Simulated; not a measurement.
**C2H6BFS: a spread of methods and bases**

How do the results and run time of C2H6BFS respond when the settings are drawn wide?

Computed with an electronic-structure code, Gaussian basis. Level: the settings change from run to run.

## (1) The molecule

An earlier PBE0-D4 in a triple-zeta def2 set relaxation fixed the geometry.

11 atoms, charge 0, spin multiplicity 1.

Atoms are counted from 1 here; the program's logs count them from 0.

Bond lengths: C1–C2 1.529 Å, C1–H6 1.092 Å, C1–H7 1.092 Å, C1–H8 1.093 Å, C2–B3 1.563 Å, C2–H9 1.100 Å, C2–H10 1.094 Å, B3–F4 1.333 Å, B3–S5 1.805 Å, S5–H11 1.344 Å. Angles: C2–C1–H6 111.3°, C2–C1–H7 111.2°, C2–C1–H8 111.3°, H6–C1–H7 107.9°, H6–C1–H8 107.5°, H7–C1–H8 107.5°, C1–C2–B3 113.7°, C1–C2–H9 109.2°, C1–C2–H10 110.8°, B3–C2–H9 106.2°, B3–C2–H10 110.9°, H9–C2–H10 105.5°, C2–B3–F4 119.9°, C2–B3–S5 121.4°, F4–B3–S5 118.8°, B3–S5–H11 96.6°.

As a file:

```tsv
atom	x (Å)	y (Å)	z (Å)
C1	-0.7971	0.4629	1.2450
C2	0.3968	0.5199	0.2915
B3	0.3943	-0.6127	-0.7854
F4	0.1068	-1.8647	-0.4307
S5	0.7934	-0.2691	-2.5120
H6	-0.7170	1.2216	2.0263
H7	-0.8685	-0.5120	1.7312
H8	-1.7367	0.6347	0.7142
H9	1.3259	0.3940	0.8662
H10	0.4735	1.5049	-0.1775
H11	0.6942	-1.5366	-2.9482
```

## (2) wB97X-V/x2c-TZVPPall

This run has charge +1, multiplicity 2.

File in.yaml:

```yaml
crystal:
  periodic: [false, false, false]
  atoms:
    - {symbol: C, position_ang: [-0.797135, 0.462949, 1.245033]}
    - {symbol: C, position_ang: [0.396768, 0.519865, 0.291507]}
    - {symbol: B, position_ang: [0.394271, -0.612714, -0.785440]}
    - {symbol: F, position_ang: [0.106774, -1.864744, -0.430729]}
    - {symbol: S, position_ang: [0.793364, -0.269074, -2.512022]}
    - {symbol: H, position_ang: [-0.716991, 1.221599, 2.026259]}
    - {symbol: H, position_ang: [-0.868473, -0.511966, 1.731191]}
    - {symbol: H, position_ang: [-1.736720, 0.634716, 0.714209]}
    - {symbol: H, position_ang: [1.325895, 0.393972, 0.866207]}
    - {symbol: H, position_ang: [0.473491, 1.504850, -0.177462]}
    - {symbol: H, position_ang: [0.694158, -1.536550, -2.948154]}
basis:
  gaussian: {orbitals: x2c-TZVPPall}
total_charge: 1
magnetization: {spin_polarized: true, initial_magnetization: 1}
hamiltonian: {xc: {name: wB97X-V}}
output: {forces: true}
```

Started as:

```sh
$ dft run in.yaml --threads 4 --pin off --events-out ev --progress --plain --max-ram 10444MiB
```

The program printed, shortened:

```text
Functional definition: wB97X-V
  name "wB97X-V"
  cite "Mardirossian & Head-Gordon, Phys. Chem. Chem. Phys. 16, 9904 (2014) doi:10.1039/C3CP54374A"
  cite "Becke, J. Chem. Phys. 107, 8554 (1997) doi:10.1063/1.475007"
  cite "Vydrov & Van Voorhis, J. Chem. Phys. 133, 244103 (2010) doi:10.1063/1.3521275"
[...]
      + integral(e_c_pw_opposite_spin*poly(b97_u_opposite, cos0, cos1)) + vv10(b, c)
1344 factors; their error is unknown
321 factors; integrals over basis functions are off by at most 1.1e-5 eV
[...]
mean field -16425.22085580 eV, -603.6157330361 hartree, gradient 3.4e-5 eV, S^2 0.754066; 2 other end points of the search recorded, 0 dependent functions left out
[...]
reference -16425.22085395 eV, -603.6157329680 hartree; 24, 23 occupied and 226, 227 virtual orbitals, 1344 factors
Total energy: -16425.22085395 eV, -603.6157329680 hartree
Relativity: scalar
Atom 0 at    -0.797135     0.462949     1.245033 Å, force    -0.392665    -0.211148     0.279429 eV/Å
Atom 1 at     0.396768     0.519865     0.291507 Å, force     0.091076     0.105201    -1.007365 eV/Å
Atom 2 at     0.394271    -0.612714    -0.785440 Å, force    -0.886885    -0.938463     4.273811 eV/Å
Atom 3 at     0.106774    -1.864744    -0.430729 Å, force     0.301251     0.811617    -1.016493 eV/Å
Atom 4 at     0.793364    -0.269074    -2.512022 Å, force     0.552158     0.443573    -2.229819 eV/Å
Atom 5 at    -0.716991     1.221599     2.026259 Å, force     0.096176    -0.023035    -0.101572 eV/Å
Atom 6 at    -0.868473    -0.511966     1.731191 Å, force     0.018817     0.019550     0.016396 eV/Å
Atom 7 at    -1.736720     0.634716     0.714209 Å, force     0.018880     0.028474    -0.009106 eV/Å
Atom 8 at     1.325895     0.393972     0.866207 Å, force     0.148408    -0.076620     0.000594 eV/Å
Atom 9 at     0.473491     1.504850    -0.177462 Å, force     0.062895     0.133708     0.052929 eV/Å
Atom 10 at     0.694158    -1.536550    -2.948154 Å, force    -0.010112    -0.292856    -0.258804 eV/Å
Dipole moment:     0.338620     0.062401    -0.959794 e Å
```

Run time: 36 s. Hardware: 4 threads of Arm Neoverse V2, shared host; peak memory 1.4 GiB.

Largest force 4.465 eV/Å, ⟨S²⟩ 0.754.

## (3) rPW86-PBE/6-31G*

Changes to in.yaml since step 2:

```diff
@@ -15,6 +15,3 @@
 basis:
-  gaussian: {orbitals: x2c-TZVPPall}
-total_charge: 1
-magnetization: {spin_polarized: true, initial_magnetization: 1}
-hamiltonian: {xc: {name: wB97X-V}}
-output: {forces: true}
+  gaussian: {orbitals: "6-31G*"}
+hamiltonian: {xc: {name: rPW86-PBE}}
```

Launched as before.

The program printed:

```text
Functional definition: rPW86-PBE
  name "rPW86-PBE"
  cite "Murray, Lee & Langreth, J. Chem. Theory Comput. 5, 2754 (2009) doi:10.1021/ct900365q"
  cite "Perdew, Burke & Ernzerhof, Phys. Rev. Lett. 77, 3865 (1996) doi:10.1103/PhysRevLett.77.3865"
  parent pbe
  exchange = rpw86_x
  correlation = pbe_c
1081 factors; their error is unknown
mean field evaluation 1: about -16414.8794 eV, gradient 6.0e1 eV
mean field evaluation 2: about -16403.7934 eV, gradient 8.9e1 eV
mean field evaluation 4: about -16423.1395 eV, gradient 5.5e0 eV
mean field evaluation 8: about -16423.2062 eV, gradient 1.4e-1 eV
mean field evaluation 16: about -16423.1298 eV, gradient 1.7e-4 eV
mean field -16423.12978887 eV, -603.5388877439 hartree, gradient 5.6e-5 eV, S^2 0.000000; 0 other end points of the search recorded, 0 dependent functions left out
reference -16423.12987405 eV, -603.5388908743 hartree; 24, 24 occupied and 67, 67 virtual orbitals, 1081 factors
Total energy: -16423.12987405 eV, -603.5388908743 hartree
```

It took 1.9 s on 4 threads of Arm Neoverse V2, shared host.

## (4) B2GP-PLYP/def2-SVP

Set apart from the defaults: high accuracy.

Changes to in.yaml since step 3:

```diff
@@ -15,3 +15,5 @@
 basis:
-  gaussian: {orbitals: "6-31G*"}
-hamiltonian: {xc: {name: rPW86-PBE}}
+  gaussian: {orbitals: def2-SVP}
+hamiltonian: {xc: {name: B2GP-PLYP}}
+accuracy: high
+output: {forces: true}
```

The command is unchanged.

The program printed, shortened:

```text
Functional definition: B2GP-PLYP
  name "B2GP-PLYP"
  cite "Karton, Tarnopolsky, Lamère, Schatz & Martin, J. Phys. Chem. A 112, 12868 (2008) doi:10.1021/jp801805p"
  cite "Becke, Phys. Rev. A 38, 3098 (1988) doi:10.1103/PhysRevA.38.3098"
  cite "Lee, Yang & Parr, Phys. Rev. B 37, 785 (1988) doi:10.1103/PhysRevB.37.785"
[...]
2475 factors; integrals over basis functions are off by at most 8.9e-9 eV
[...]
mean field -16375.98941514 eV, -601.8065109623 hartree, gradient 4.6e-8 eV, S^2 0.000000; 0 other end points of the search recorded, 0 dependent functions left out
9 core orbitals not correlated: weight in the atoms' cores, before any rotation towards them, 1.000 or more for the frozen orbitals, at most 0.000 for the correlated occupied ones
reference -16375.98943496 eV, -601.8065116903 hartree; 15, 15 occupied and 80, 80 virtual orbitals, 2475 factors
[...]
Atom 1 at     0.396768     0.519865     0.291507 Å, force    -0.065781    -0.013795     0.051667 eV/Å
Atom 2 at     0.394271    -0.612714    -0.785440 Å, force     0.039673     0.028611    -0.144683 eV/Å
Atom 3 at     0.106774    -1.864744    -0.430729 Å, force    -0.033140    -0.141132     0.057024 eV/Å
Atom 4 at     0.793364    -0.269074    -2.512022 Å, force     0.008009     0.013308    -0.035745 eV/Å
Atom 5 at    -0.716991     1.221599     2.026259 Å, force    -0.003841     0.131407     0.146757 eV/Å
Atom 6 at    -0.868473    -0.511966     1.731191 Å, force    -0.014217    -0.172524     0.093749 eV/Å
Atom 7 at    -1.736720     0.634716     0.714209 Å, force    -0.174877     0.032940    -0.091555 eV/Å
Atom 8 at     1.325895     0.393972     0.866207 Å, force     0.140747    -0.037301     0.077912 eV/Å
Atom 9 at     0.473491     1.504850    -0.177462 Å, force     0.011908     0.163931    -0.080675 eV/Å
Atom 10 at     0.694158    -1.536550    -2.948154 Å, force    -0.001685    -0.013660    -0.007151 eV/Å
Dipole moment:     0.011957     0.033076     0.034881 e Å
```

Run time: 11 s. Hardware: 4 threads of Arm Neoverse V2, shared host; peak memory 0.54 GiB.

Largest force 0.200 eV/Å, dipole 0.24 D.

## (5) B3LYP/def2-TZVPP

Changes to in.yaml since step 4:

```diff
@@ -15,5 +15,4 @@
 basis:
-  gaussian: {orbitals: def2-SVP}
-hamiltonian: {xc: {name: B2GP-PLYP}}
-accuracy: high
+  gaussian: {orbitals: def2-TZVPP}
+hamiltonian: {xc: {name: B3LYP}}
 output: {forces: true}
```

The command is unchanged.

The program printed, shortened:

```text
Functional definition: B3LYP
  name "B3LYP"
  cite "Stephens, Devlin, Chabalowski & Frisch, J. Phys. Chem. 98, 11623 (1994) doi:10.1021/j100096a001"
  cite "Becke, Phys. Rev. A 38, 3098 (1988) doi:10.1103/PhysRevA.38.3098"
  cite "Lee, Yang & Parr, Phys. Rev. B 37, 785 (1988) doi:10.1103/PhysRevB.37.785"
  cite "Vosko, Wilk & Nusair, Can. J. Phys. 58, 1200 (1980) doi:10.1139/p80-159"
[...]
1335 factors; their error is unknown
[...]
mean field -16406.62228911 eV, -602.9322483169 hartree, gradient 9.1e-6 eV, S^2 0.000000; 0 other end points of the search recorded, 0 dependent functions left out
[...]
reference -16406.62256661 eV, -602.9322585146 hartree; 24, 24 occupied and 226, 226 virtual orbitals, 1335 factors
Total energy: -16406.62256661 eV, -602.9322585146 hartree
Atom 0 at    -0.797135     0.462949     1.245033 Å, force    -0.194371     0.013742     0.180812 eV/Å
Atom 1 at     0.396768     0.519865     0.291507 Å, force     0.199988     0.060161    -0.077547 eV/Å
Atom 2 at     0.394271    -0.612714    -0.785440 Å, force     0.032602     0.136152     0.004032 eV/Å
Atom 3 at     0.106774    -1.864744    -0.430729 Å, force    -0.046225    -0.210902     0.065561 eV/Å
Atom 4 at     0.793364    -0.269074    -2.512022 Å, force     0.029503    -0.012199    -0.165343 eV/Å
Atom 5 at    -0.716991     1.221599     2.026259 Å, force    -0.017800    -0.034527    -0.025888 eV/Å
Atom 6 at    -0.868473    -0.511966     1.731191 Å, force    -0.006487     0.053954    -0.011811 eV/Å
Atom 7 at    -1.736720     0.634716     0.714209 Å, force     0.030794    -0.004486     0.035341 eV/Å
Atom 8 at     1.325895     0.393972     0.866207 Å, force    -0.036353     0.023386    -0.011160 eV/Å
Atom 9 at     0.473491     1.504850    -0.177462 Å, force    -0.001526    -0.036471     0.038398 eV/Å
Atom 10 at     0.694158    -1.536550    -2.948154 Å, force     0.009876     0.011190    -0.032395 eV/Å
Dipole moment:     0.012249     0.074100     0.055311 e Å
```

It took 4 s on 4 threads of Arm Neoverse V2, shared host; peak memory 0.67 GiB.

Largest force 0.266 eV/Å, dipole 0.45 D.

## (6) HF/aug-cc-pVTZ

Changes to in.yaml since step 5:

```diff
@@ -15,4 +15,4 @@
 basis:
-  gaussian: {orbitals: def2-TZVPP}
-hamiltonian: {xc: {name: B3LYP}}
+  gaussian: {orbitals: aug-cc-pVTZ}
+hamiltonian: {xc: {name: HF}}
 output: {forces: true}
```

The command is unchanged.

The program printed, shortened:

```text
Functional definition: HF
  name "HF"
  cite "Fock, Z. Phys. 61, 126 (1930) doi:10.1007/BF01340294"
  parent pbe
[...]
1819 factors; their error is unknown
[...]
mean field -16356.25396017 eV, -601.0812463693 hartree, gradient 1.2e-5 eV, S^2 0.000000; 0 other end points of the search recorded, 0 dependent functions left out
[...]
reference -16356.25396017 eV, -601.0812463693 hartree; 24, 24 occupied and 348, 348 virtual orbitals, 1819 factors
Total energy: -16356.25396017 eV, -601.0812463693 hartree
Atom 0 at    -0.797135     0.462949     1.245033 Å, force    -0.355730    -0.001012     0.316466 eV/Å
Atom 1 at     0.396768     0.519865     0.291507 Å, force     0.379431     0.342727     0.163181 eV/Å
Atom 2 at     0.394271    -0.612714    -0.785440 Å, force    -0.193197    -0.642662     0.335632 eV/Å
Atom 3 at     0.106774    -1.864744    -0.430729 Å, force     0.157893     0.617024    -0.201547 eV/Å
Atom 4 at     0.793364    -0.269074    -2.512022 Å, force     0.012484    -0.473360    -0.395429 eV/Å
Atom 5 at    -0.716991     1.221599     2.026259 Å, force    -0.023826    -0.211995    -0.230901 eV/Å
Atom 6 at    -0.868473    -0.511966     1.731191 Å, force     0.025047     0.289655    -0.132472 eV/Å
Atom 7 at    -1.736720     0.634716     0.714209 Å, force     0.244767    -0.039895     0.145781 eV/Å
Atom 8 at     1.325895     0.393972     0.866207 Å, force    -0.254989     0.027052    -0.149008 eV/Å
Atom 9 at     0.473491     1.504850    -0.177462 Å, force    -0.048534    -0.283294     0.143491 eV/Å
Atom 10 at     0.694158    -1.536550    -2.948154 Å, force     0.056653     0.375760     0.004807 eV/Å
Dipole moment:     0.005972     0.088208     0.088790 e Å
```

Run time: 7.5 s. Hardware: 4 threads of Arm Neoverse V2, shared host; peak memory 1.6 GiB.

Largest force 0.750 eV/Å, dipole 0.60 D.

## (7) SVWN5/6-31G

Options: finite nuclei.

Changes to in.yaml since step 6:

```diff
@@ -15,4 +15,4 @@
 basis:
-  gaussian: {orbitals: aug-cc-pVTZ}
-hamiltonian: {xc: {name: HF}}
+  gaussian: {orbitals: 6-31G, nuclear_model: gaussian}
+hamiltonian: {xc: {name: SVWN5}}
 output: {forces: true}
```

Same command.

The program printed, shortened:

```text
Functional definition: SVWN5
  name "SVWN5"
  cite "Dirac, Proc. Camb. Phil. Soc. 26, 376 (1930) doi:10.1017/S0305004100016108"
  cite "Slater, Phys. Rev. 81, 385 (1951) doi:10.1103/PhysRev.81.385"
  cite "Vosko, Wilk & Nusair, Can. J. Phys. 58, 1200 (1980) doi:10.1139/p80-159"
[...]
787 factors; integrals over basis functions are off by at most 2.9e-4 eV
[...]
mean field -16317.63911061 eV, -599.6621768219 hartree, gradient 6.3e-5 eV, S^2 0.000000; 0 other end points of the search recorded, 0 dependent functions left out
[...]
reference -16317.63913553 eV, -599.6621777377 hartree; 24, 24 occupied and 37, 37 virtual orbitals, 787 factors
Total energy: -16317.63913553 eV, -599.6621777377 hartree
Atom 0 at    -0.797135     0.462949     1.245033 Å, force     0.335232    -0.007083    -0.306094 eV/Å
Atom 1 at     0.396768     0.519865     0.291507 Å, force    -0.328633    -0.527397    -0.280747 eV/Å
Atom 2 at     0.394271    -0.612714    -0.785440 Å, force     0.174279     1.736905     0.426572 eV/Å
Atom 3 at     0.106774    -1.864744    -0.430729 Å, force    -0.353475    -1.497422     0.384278 eV/Å
Atom 4 at     0.793364    -0.269074    -2.512022 Å, force     0.175090     1.097615    -0.058055 eV/Å
Atom 5 at    -0.716991     1.221599     2.026259 Å, force     0.032849     0.303633     0.323759 eV/Å
Atom 6 at    -0.868473    -0.511966     1.731191 Å, force    -0.025893    -0.428728     0.191091 eV/Å
Atom 7 at    -1.736720     0.634716     0.714209 Å, force    -0.373605     0.067304    -0.215439 eV/Å
Atom 8 at     1.325895     0.393972     0.866207 Å, force     0.393480    -0.035898     0.265764 eV/Å
Atom 9 at     0.473491     1.504850    -0.177462 Å, force     0.031215     0.404700    -0.222521 eV/Å
Atom 10 at     0.694158    -1.536550    -2.948154 Å, force    -0.060540    -1.113631    -0.508609 eV/Å
Dipole moment:    -0.009631    -0.018945     0.115278 e Å
```

Wall time 0.6 s (4 threads of Arm Neoverse V2, shared host).

Largest force 1.797 eV/Å, dipole 0.56 D.

## (8) HSE06/pcseg-2

Options: atoms shaken by 0.03 Å, high accuracy.

File in.yaml:

```yaml
crystal:
  periodic: [false, false, false]
  atoms:
    - {symbol: C, position_ang: [-0.811573, 0.438953, 1.234787]}
    - {symbol: C, position_ang: [0.391338, 0.528129, 0.194924]}
    - {symbol: B, position_ang: [0.373836, -0.559701, -0.782805]}
    - {symbol: F, position_ang: [0.104972, -1.855528, -0.441862]}
    - {symbol: S, position_ang: [0.800658, -0.239775, -2.575226]}
    - {symbol: H, position_ang: [-0.703988, 1.197020, 1.993389]}
    - {symbol: H, position_ang: [-0.924078, -0.490850, 1.768095]}
    - {symbol: H, position_ang: [-1.676439, 0.611505, 0.704876]}
    - {symbol: H, position_ang: [1.296473, 0.393491, 0.887822]}
    - {symbol: H, position_ang: [0.474320, 1.478347, -0.198522]}
    - {symbol: H, position_ang: [0.700739, -1.506909, -2.959671]}
basis:
  gaussian: {orbitals: pcseg-2}
hamiltonian: {xc: {name: HSE06}}
accuracy: high
```

Same command.

The program printed, shortened:

```text
Functional definition: HSE06
  name "HSE06"
  cite "Heyd, Scuseria & Ernzerhof, J. Chem. Phys. 118, 8207 (2003) doi:10.1063/1.1564060"
  cite "Krukau, Vydrov, Izmaylov & Scuseria, J. Chem. Phys. 125, 224106 (2006) doi:10.1063/1.2404663"
  cite "Heyd & Scuseria, J. Chem. Phys. 120, 7274 (2004) doi:10.1063/1.1668634"
  cite "Ernzerhof & Perdew, J. Chem. Phys. 109, 3313 (1998) doi:10.1063/1.476928"
  cite "Perdew, Burke & Ernzerhof, Phys. Rev. Lett. 77, 3865 (1996) doi:10.1103/PhysRevLett.77.3865"
  parent pbe
[...]
  # The whole range is PBE's own exchange, as in plane waves. The composition of these papers is wPBEh.
[...]
4375 factors; integrals over basis functions are off by at most 3.4e-8 eV
110 factors; integrals over basis functions are off by at most 1.9e-9 eV
[...]
mean field -16394.92643884 eV, -602.5024337471 hartree, gradient 6.4e-8 eV, S^2 0.000000; 0 other end points of the search recorded, 0 dependent functions left out
reference -16394.92644373 eV, -602.5024339268 hartree; 24, 24 occupied and 214, 214 virtual orbitals, 4375 factors
Total energy: -16394.92644373 eV, -602.5024339268 hartree
```

Wall time 16 s (4 threads of Arm Neoverse V2, shared host); peak memory 1.7 GiB.

## (9) revPBE/ANO-RCC-VTZP

This run has D3(BJ) dispersion, the search for lower states set to off.

File in.yaml:

```yaml
crystal:
  periodic: [false, false, false]
  atoms:
    - {symbol: C, position_ang: [-0.797135, 0.462949, 1.245033]}
    - {symbol: C, position_ang: [0.396768, 0.519865, 0.291507]}
    - {symbol: B, position_ang: [0.394271, -0.612714, -0.785440]}
    - {symbol: F, position_ang: [0.106774, -1.864744, -0.430729]}
    - {symbol: S, position_ang: [0.793364, -0.269074, -2.512022]}
    - {symbol: H, position_ang: [-0.716991, 1.221599, 2.026259]}
    - {symbol: H, position_ang: [-0.868473, -0.511966, 1.731191]}
    - {symbol: H, position_ang: [-1.736720, 0.634716, 0.714209]}
    - {symbol: H, position_ang: [1.325895, 0.393972, 0.866207]}
    - {symbol: H, position_ang: [0.473491, 1.504850, -0.177462]}
    - {symbol: H, position_ang: [0.694158, -1.536550, -2.948154]}
basis:
  gaussian: {orbitals: ANO-RCC-VTZP}
hamiltonian: {xc: {name: revPBE}, dispersion: d3bj}
scf: {lower_state_search: off}
```

The command is unchanged.

The program printed, shortened:

```text
Functional definition: revPBE
  name "revPBE"
  cite "Zhang & Yang, Phys. Rev. Lett. 80, 890 (1998) doi:10.1103/PhysRevLett.80.890"
  cite "Perdew, Burke & Ernzerhof, Phys. Rev. Lett. 77, 3865 (1996) doi:10.1103/PhysRevLett.77.3865"
[...]
1597 factors; their error is unknown
[...]
mean field -16435.55280008 eV, -603.9954249850 hartree, gradient 4.0e-6 eV, S^2 0.000000; 0 other end points of the search recorded, 0 dependent functions left out
reference -16435.55288163 eV, -603.9954279821 hartree; 24, 24 occupied and 214, 214 virtual orbitals, 1597 factors
Total energy: -16436.10237791 eV, -604.0156215979 hartree
Relativity: scalar
Checks for a lower state left out: stability, starts, cluster_reference, orbital_swaps, neighbouring_geometries, increment
```

Wall time 2.6 s (4 threads of Arm Neoverse V2, shared host); peak memory 0.42 GiB.

## (10) PBE/x2c-TZVPPall

This run has charge +1, multiplicity 2, D3(BJ) dispersion, high accuracy.

Changes to in.yaml since step 9:

```diff
@@ -15,4 +15,6 @@
 basis:
-  gaussian: {orbitals: ANO-RCC-VTZP}
-hamiltonian: {xc: {name: revPBE}, dispersion: d3bj}
-scf: {lower_state_search: off}
+  gaussian: {orbitals: x2c-TZVPPall}
+total_charge: 1
+magnetization: {spin_polarized: true, initial_magnetization: 1}
+hamiltonian: {xc: {name: PBE}, dispersion: d3bj}
+accuracy: high
```

Launched as before.

The program printed:

```text
Functional definition: PBE
  name "PBE"
  cite "Perdew, Burke & Ernzerhof, Phys. Rev. Lett. 77, 3865 (1996) doi:10.1103/PhysRevLett.77.3865"
  parent pbe
  parameter kappa = 0.804
  parameter beta = 0.06672455060314922
  exchange = pbe_x(kappa = kappa, mu = beta*pi^2/3)
  correlation = pbe_c(beta = beta)
4404 factors; integrals over basis functions are off by at most 3.0e-8 eV
mean field evaluation 1: about -16392.7552 eV, gradient 7.4e1 eV
mean field evaluation 2: about -16166.0031 eV, gradient 2.0e2 eV
mean field evaluation 4: about -16411.6069 eV, gradient 3.1e1 eV
mean field evaluation 8: about -16416.9074 eV, gradient 7.2e0 eV
mean field evaluation 16: about -16417.4615 eV, gradient 5.0e-1 eV
mean field evaluation 32: about -16416.6928 eV, gradient 8.4e0 eV
mean field evaluation 64: about -16415.8688 eV, gradient 1.3e1 eV
mean field -16417.46411809 eV, -603.3306781830 hartree, gradient 2.3e-8 eV, S^2 0.753216; 8 other end points of the search recorded, 0 dependent functions left out
reference -16417.46412222 eV, -603.3306783347 hartree; 24, 23 occupied and 226, 227 virtual orbitals, 4404 factors
Total energy: -16417.68002551 eV, -603.3386126344 hartree
Relativity: scalar
```

Run time: 29 s. Hardware: 4 threads of Arm Neoverse V2, shared host; peak memory 1.8 GiB.

⟨S²⟩ 0.753.

## (11) The runs in one table

```tsv
level	charge	multiplicity	geometry	functions	energy (eV)	time
wB97X-V/x2c-TZVPPall	1	2	relaxed	250	-16425.221	36 s
rPW86-PBE/6-31G*	0	1	relaxed	91	-16423.130	1.9 s
B2GP-PLYP/def2-SVP	0	1	relaxed	104	-16383.728	11 s
B3LYP/def2-TZVPP	0	1	relaxed	250	-16406.623	4 s
HF/aug-cc-pVTZ	0	1	relaxed	372	-16356.254	7.5 s
SVWN5/6-31G	0	1	relaxed	61	-16317.639	0.6 s
HSE06/pcseg-2	0	1	shaken	238	-16394.926	16 s
revPBE/ANO-RCC-VTZP	0	1	relaxed	238	-16436.102	2.6 s
PBE/x2c-TZVPPall	1	2	relaxed	250	-16417.680	29 s
```

## (12) Results

| quantity | value |
| --- | --- |
| runs | 9 |
| quickest | SVWN5/6-31G, 0.6 s |
| slowest | wB97X-V/x2c-TZVPPall, 36 s |
| spread of total energies, same state and geometry | 118.5 eV |
| dipole, same state and geometry | 0.24 to 0.60 D |

Run time spans a factor of 59, from SVWN5/6-31G to wB97X-V/x2c-TZVPPall. The jobs differ in tasks and options as well as level. Total energies at one charge and spin differ by 118 eV between levels, so only differences within one level mean anything. Some of these runs are scalar-relativistic and others not, which shifts the totals of all-electron atoms past neon by eV; core potentials, where a basis has them, take the core out of the total altogether. At the PBE0-D4/def2-TZVP geometry and in the same state, runs without warnings or point charges leave forces up to 1.80 eV/Å (SVWN5/6-31G).
